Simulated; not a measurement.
**ScGe+ (quintet): inputs that go wrong at distance Sc1–Ge2 = 4.693 Å**

2 inputs are run for ScGe+ (quintet) as typed; the log has to tell whether the result can be used and what must change.

Program: an electronic-structure code, Gaussian basis. Level of theory: the settings change from run to run. These are calculated values, not measurements.

55 further runs of the same task are left out: 27 for a known fault of the program, 22 that didn't finish, 6 set aside as unsound or not needed. Runs told in other sessions of the task aren't counted.

## 1. The system

The geometry derives from a PBE0/def2-TZVP stationary point (not a proven minimum). One bond is set to the value named and the two fragments are kept rigid. No spin-orbit coupling is included. The filled d shell of Ge may be among the frozen orbitals whatever the setting's name suggests.

2 atoms, charge 1, spin multiplicity 5.

Atoms are counted from 1 here; the program's logs count them from 0.

No contacts short enough for the rule that draws bonds.

## 2. Input 1

Input file in.yaml:

```yaml
crystal:
  periodic: [false, false, false]
  atoms:
    - {symbol: Sc, position_ang: [0.000000, 0.000000, 0.000000]}
    - {symbol: Ge, position_ang: [0.000000, 0.000000, 8.868362]}
basis:
  gaussian: {orbitals: def2-SVP}
total_charge: 1
magnetization: {spin_polarized: true, initial_magnetization: 4}
hamiltonian: {xc: hf}
output: {forces: true, orbitals: {seedname: orbitals}}
```

On the command line:

```console
dft run in.yaml --threads 1 --pin off --events-out ev --progress --plain --max-ram 2393MiB
```

Standard output (excerpt; [...] marks lines left out):

```text
Functional definition: HF
  name "HF"
  cite "Fock, Z. Phys. 61, 126 (1930) doi:10.1007/BF01340294"
  parent pbe
[...]
664 factors; integrals over basis functions are off by at most 1.5e-4 eV
[...]
mean field -77130.39810443 eV, -2834.4898494761 hartree, gradient 5.3e-8 eV, S^2 6.010267; 7 other end points of the search recorded, 0 dependent functions left out
[...]
reference -77130.39810443 eV, -2834.4898494761 hartree; 28, 24 occupied and 35, 39 virtual orbitals, 664 factors
Total energy: -77130.39810443 eV, -2834.4898494761 hartree
Atom 0 at     0.000000     0.000000     0.000000 Å, force    -0.000000    -0.000000     0.006085 eV/Å
Atom 1 at     0.000000     0.000000     8.868362 Å, force     0.000000     0.000000    -0.006085 eV/Å
Dipole moment:     0.000000    -0.000000    -5.302353 e Å
```

Run time: 40 s. Hardware: 1 thread of Intel Xeon at 2.60GHz, shared host.

**Diagnosis.** The run converged, which proves nothing about the input. The coordinates are scaled by the bohr-ångström factor. The shortest distance is 8.87 Å, against 4.69 Å in the geometry of step 1. Its energy belongs to another geometry. Fix: restore the coordinates in ångström.

## 3. Input 2

Input file in.yaml:

```yaml
crystal:
  periodic: [false, false, false]
  atoms:
    - {symbol: Sc, position_ang: [0.000000, 0.000000, 0.000000]}
    - {symbol: Ge, position_ang: [0.000000, 0.000000, 4.693000]}
basis:
  gaussian: {orbitals: def2-SVP}
total_charge: 1
magnetization: {spin_polarized: true, initial_magnetization: 5}
correlation: {method: mp2, electrons: valence}
```

The command is unchanged.

Standard output:

```text
Error: a molecule whose nuclei and cores have a total charge of 53 cannot have a net charge of 1 together with 5 unpaired electrons
```

Wall time 0.03 s (1 thread of Intel Xeon at 2.60GHz, shared host).

Diagnosis: The run was refused. The number of unpaired electrons doesn't fit the electron count. To mend it, make charge and initial_magnetization agree.

## 4. How the runs ended

| input | level | ended | cause | time |
| --- | --- | --- | --- | --- |
| 1 | HF (UHF)/def2-SVP | converged | the coordinates are scaled by the bohr-ångström factor | 40 s |
| 2 | MP2 on UHF/def2-SVP | refused | the number of unpaired electrons doesn't fit the electron count | 0.03 s |

1 converged, 1 refused. The input that converges on a wrong geometry or spin is the dangerous one: no error points at it, so geometry and ⟨S²⟩ have to be checked.
